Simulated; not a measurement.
# Br: single points about a listed cell, part 2 of 2

Aim: see how energy, forces, stress and gap of Br answer to moves of single atoms, swapped elements, distortions that keep the symmetry, other functionals. Nothing is relaxed unless a step says so.

DFT PBEsol, scalar-relativistic, plane waves, PAW. Earlier steps stand in the parts before.

## (9) A single atom displaced

The change: atom 3 (Br) moved by 0.09 Å.

File input.yaml:

```yaml
crystal:
  lattice:
    - [3.335, -2.24, 0.0]
    - [3.335, 2.24, 0.0]
    - [0.0, 0.0, 8.72]
  atoms:
    - { symbol: Br, position: [0.135, 0.865, 0.11] }
    - { symbol: Br, position: [0.635, 0.365, 0.39] }
    - { symbol: Br, position: [0.8725064254, 0.1532207111, 0.8914610092] }
    - { symbol: Br, position: [0.365, 0.635, 0.61] }
basis:
  ecutwfc: 420
kpoints:
  mp_grid: { grid: [8, 8, 4] }
hamiltonian:
  xc: pbesol
scf:
  occupations: { method: gaussian, width: 0.02 }
output:
  forces: true
  stress: true
  eigenvalues: true
```

Started as:

```console
$ dft run input.yaml --threads 1 --pin off --max-ram 1331MiB --backend cpu --events-out ev --progress --plain --runs-dir out
```

The log of the run:

```text
Warning: RAYON_NUM_THREADS=1 ignored (pool sized by the plan → 1); use --threads N
Engine: dft, x86_64-unknown-linux-gnu
Pseudopotentials: kind: paw
Pseudopotential: Br, paw, valence charge 7, recommended cutoff 420 eV (normal), Br.paw
Functional definition: PBEsol
  exchange = pbesol_x
  correlation = pbesol_c
Crystal: 4 atoms, lattice volume = 130.284 Å³
Basis set: ecut = 420 eV, 2565 PW (Γ), exchange–correlation on 54×54×120 points (8 copies of the dense FFT grid, shifted against one another)
Bands: 18, of which v1, the nominal top of the filled ones, is band 14 counted from 1 (13 counted from 0)
Symmetry: 1 space group operations
Space group: P1 (ITA 1), of the structure as read, at distance tolerance 5.1e-5 Å
k-points: 132 of 256 (time reversal used)
Non-local potential: Br, projectors of the file, l = 0: 2, l = 1: 2, l = 2: 2
PAW form: soft (Blöchl's): semilocal exchange-correlation on the pseudo side does not see the compensation charge
PAW frozen core: Br, regenerated for the run's functional, and the local potential with it (the file was generated under x = pbe(κ = 0.804, μ = 0.2195149727645171), c = pbe(β = 0.06672455060314922))
PAW one-centre angular grid: Br, 110 points (default); XC on 64 Gauss nodes
Initial density: superposition of atomic densities (neutral atoms: chi_scale 0, normalization atom), corrected by the library's trained network
Initial wavefunctions: pseudopotential atomic-orbital guess
Functional: x = pbesol(κ = 0.804, μ = 0.12345679012345678), c = pbesol(β = 0.046)
SCF iter   1: F=—  HF=-10945.654484 eV  |F-HF|=—  |Δ(HF+E_count)|=         —  Δρ=1.86e-3  dr2=3.86e-3  ethr=1.77e-3  ⟨swp⟩=7.1  Hψ=14688  notcnv=0
preconditioner: auto → Resta (q_TF=auto, 2.112 Å⁻¹)  ε∞=3.7  [insulator: Δε(μ)=1.736 eV  Ē_g=10.541 eV  σ=0.020 eV  W_gap=1.00  n_scr=22 (ndim 8)  ℏωp=17.2 eV  f_vac=0.000  D(μ)=0.00/eV (n_scr^D=0)  ε∞_Penn≈3.7]
SCF iter   2: F=—  HF=-10945.655805 eV  |F-HF|=—  |Δ(HF+E_count)|=   1.32e-3  Δρ=1.09e-3  dr2=1.31e-3  ethr=1.38e-5  ⟨swp⟩=2.6  Hψ=5780  notcnv=0
SCF iter   3: F=—  HF=-10945.656311 eV  |F-HF|=—  |Δ(HF+E_count)|=   5.07e-4  Δρ=1.63e-4  dr2=3.40e-5  ethr=4.69e-6  ⟨swp⟩=2.5  Hψ=4393  notcnv=0
SCF iter   4: F=—  HF=-10945.656327 eV  |F-HF|=—  |Δ(HF+E_count)|=   1.55e-5  Δρ=4.91e-5  dr2=4.01e-6  ethr=1.21e-7  ⟨swp⟩=2.9  Hψ=4995  notcnv=0
SCF iter   5: F=—  HF=-10945.656332 eV  |F-HF|=—  |Δ(HF+E_count)|=   5.21e-6  Δρ=1.34e-5  dr2=2.77e-7  ethr=1.43e-8  ⟨swp⟩=2.0  Hψ=3708  notcnv=0
SCF iter   6: F=-10945.656332 eV  HF=-10945.656332 eV  |F-HF|=5.14e-9  |Δ(HF+E_count)|=   3.11e-7  Δρ=2.78e-6  dr2=9.39e-9  ethr=3.57e-10  ⟨swp⟩=6.2  Hψ=12424  notcnv=0
SCF 1 converged in 6 iterations: F = -10945.656332 eV  dr2 = 9.39e-9
SCF converged after 6 iterations
Free energy (F): -10945.656332 eV
Harris-Foulkes:  -10945.656332 eV  (|F-HF|=5.14e-9)
Internal energy: -10945.656332 eV  (E = F + TS)
E sigma→0 (E₀):  -10945.656332 eV
Fermi energy:    2.823915 eV
--- Per-component energies (eV) ---
  E_band       = -105.969366
  E_kinetic    = 528.283036
  E_local      = -919.374534  (includes V_loc(G=0)·N_el)
  E_nonlocal   = 282.520808
  E_hartree    = 229.685945
  E_xc         = -1040.765569
  E_vxc        = -408.761042  (∫ρ·V_xc dr)
  E_paw        = -8812.765429  (= ΣΔE_a)
  E_vpaw       = -48.008845  (= ΣTr[D̂ρ^β])
  E_aug_tail   = -0.000000  (compensation charges beyond the density's cutoff)
  E_ewald      = -1213.609671
  E_core_change = 0.369081  (= ΣΔE_core)
  E_smearing   = -0.000000  (= −TS)
  E_closure    = -0.000000  (closes the sum)
  Σ components = -10945.656332   (vs F -10945.656332, Δ=0.00e0)
--- Forces (eV/Å), atoms counted from 1 ---
  atom   1  Br     0.00867528    -0.43922638     0.90224439
  atom   2  Br    -0.00702980    -0.49077000    -0.92910027
  atom   3  Br    -0.02639612     0.44296516    -0.90375476
  atom   4  Br     0.02475050     0.48702917     0.93061143
  max |Σ_I F_I| component: 2.05e-6 eV/Å
--- Stress (GPa, compression-positive) ---
        0.237050       0.027873      -0.060880
        0.027873       0.280897       0.074852
       -0.060881       0.074853       2.177259
  P = ⅓ Tr σ = 0.8984 GPa (8.984 kbar)
--- Band table (eV; the first three rows and the last of 132) ---
  k-point 0: bands = ["-14.2589", "-13.9174", "-11.3292", "-10.5678", "-3.2704", "-2.0846", "-0.3390", "-0.2990", "0.1463", "0.2271", "0.8822", "1.4352", "1.8589", "1.8679", "3.7048", "4.6085", "7.7018", "8.3194"]
  k-point 1: bands = ["-14.2166", "-13.9760", "-11.2136", "-10.6776", "-3.1270", "-2.3163", "-0.2231", "-0.1525", "0.1554", "0.2172", "0.8456", "1.2864", "1.8596", "1.8664", "3.7605", "4.3828", "7.9697", "8.4414"]
  k-point 2: bands = ["-14.1193", "-14.0890", "-10.9505", "-10.9354", "-2.7686", "-2.7458", "-0.0719", "-0.0499", "0.1692", "0.2029", "0.9602", "0.9763", "1.8607", "1.8647", "3.9876", "4.0024", "8.3684", "8.4180"]
  k-point 131: bands = ["-13.8933", "-13.8586", "-10.8380", "-10.8270", "-2.7483", "-2.7365", "-1.7038", "-1.6893", "-0.4654", "-0.4412", "0.8493", "0.8569", "1.1251", "1.1528", "3.8908", "3.8985", "9.6365", "9.7253"]
```

It took 41 s on 1 thread of an x86-64 CPU, shared host; peak memory 0.52 GiB.

Sizes of the forces (eV/Å): Br1 1.00, Br2 1.05, Br3 1.01, Br4 1.05.

## (10) Summary of results

The summary covers parts 1 to 2.

```
step                                             case  energy (meV/atom)  pressure (GPa)  largest force (eV/Å)  gap on the mesh (eV)
   2                  a change within the space group               +0.0             2.5                  1.48                  1.85
   3  another functional, on a distorted cell: r2SCAN                n/a            -1.9                  0.67                  1.67
   5      one element swapped, cell strained: Br → Cl                n/a             7.2                  2.36                  2.88
   7      one element swapped, cell strained: Br → Cl                n/a            -2.6                  0.94                  1.90
   8                  a change within the space group              -48.4             2.3                  1.16                  1.83
   9                          a single atom displaced              -27.1             0.9                  1.05                  1.74
```

Energies are counted from step 2, with the smearing taken to zero. Other atoms or functionals have another zero of energy (n/a). 

What this shows: Among the distorted cells of the listed formula and level the largest force, 1.48 eV/Å, comes in step 2, shared by 4 atoms. Among the distorted cells of the listed formula and level the gap runs from 1.74 eV to 1.85 eV.

These are semilocal Kohn-Sham gaps, which aren't the measured quantity. Such gaps usually fall short of the measured ones.
